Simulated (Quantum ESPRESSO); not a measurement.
A run of Quantum ESPRESSO 7.5 is set up as follows.

File run.py:

```python
import numpy as np
from ase.calculators.espresso import Espresso, EspressoProfile
from ase.io import read

atoms = read('POSCAR')

input_data = {
    'control': {'calculation': 'scf', 'prefix': 'pwscf', 'outdir': './tmp', 'tprnfor': True, 'tstress': True, 'disk_io': 'nowf'},
    'system': {'ecutwfc': 60.0, 'ecutrho': 440.0, 'nbnd': 31, 'occupations': 'smearing', 'smearing': 'fd', 'degauss': 0.00367493},
    'electrons': {'conv_thr': 1e-09, 'electron_maxstep': 120, 'mixing_beta': 0.5},
}
pseudopotentials = {'Pd': 'Pd_ONCV_PBE-1.0.oncvpsp.upf', 'Rb': 'Rb_ONCV_PBE-1.0.oncvpsp.upf', 'O': 'O.pbe-n-kjpaw_psl.0.1.UPF'}
profile = EspressoProfile(command='pw.x', pseudo_dir='pseudo')
dft = Espresso(profile=profile, input_data=input_data, pseudopotentials=pseudopotentials, kpts=(7, 7, 7), koffset=(0, 0, 0))
atoms.calc = dft

print(f'energy {atoms.get_potential_energy():.8f} eV')
print('forces (eV/A)')
print(np.round(atoms.get_forces(), 6))
print('stress (eV/A^3, Voigt)')
print(np.round(atoms.get_stress(), 8))
print(f'Fermi level {dft.get_fermi_level():.4f} eV')
```

File POSCAR:

```
RbPdO3
1.0
    4.1283090000      0.0000000000      0.0000000000
    0.0000000000      4.1283090000      0.0000000000
    0.0000000000      0.0000000000      4.1283090000
Rb Pd O
1 1 3
Direct
    0.4937603800      0.4497975800      0.5286440900
    0.0015599000      0.0125506000      0.9928389800
    0.0015599000      0.0125506000      0.4928389800
    0.0015599000      0.5125506000      0.9928389800
    0.5015599000      0.0125506000      0.9928389800
```

Potentials or basis: SSSP 1.3 efficiency PBE.

The run is started by

```console
$ OMP_NUM_THREADS=1 python run.py
```

Q: What does it give for the pressure?

A: -2.1 GPa.

Q: What does it give for the band gap on the k mesh?

A: None (metal or under the smearing width).

Q: Predict the largest force.

A: 1.170 eV/Å.

Stress tensor (GPa, compression positive):
```
-1.99  0.22 -0.12
 0.22 -2.32 -1.05
-0.12 -1.05 -2.05
```

Caveat: an odd number of electrons without spin polarisation forces a metal; a magnetic or distorted state may lie lower.

The PBE single point behind this (5 atoms in its input) took 4.1 min of wall time on one thread of Intel Xeon Platinum 8488C (Sapphire Rapids). The host was shared with other jobs.
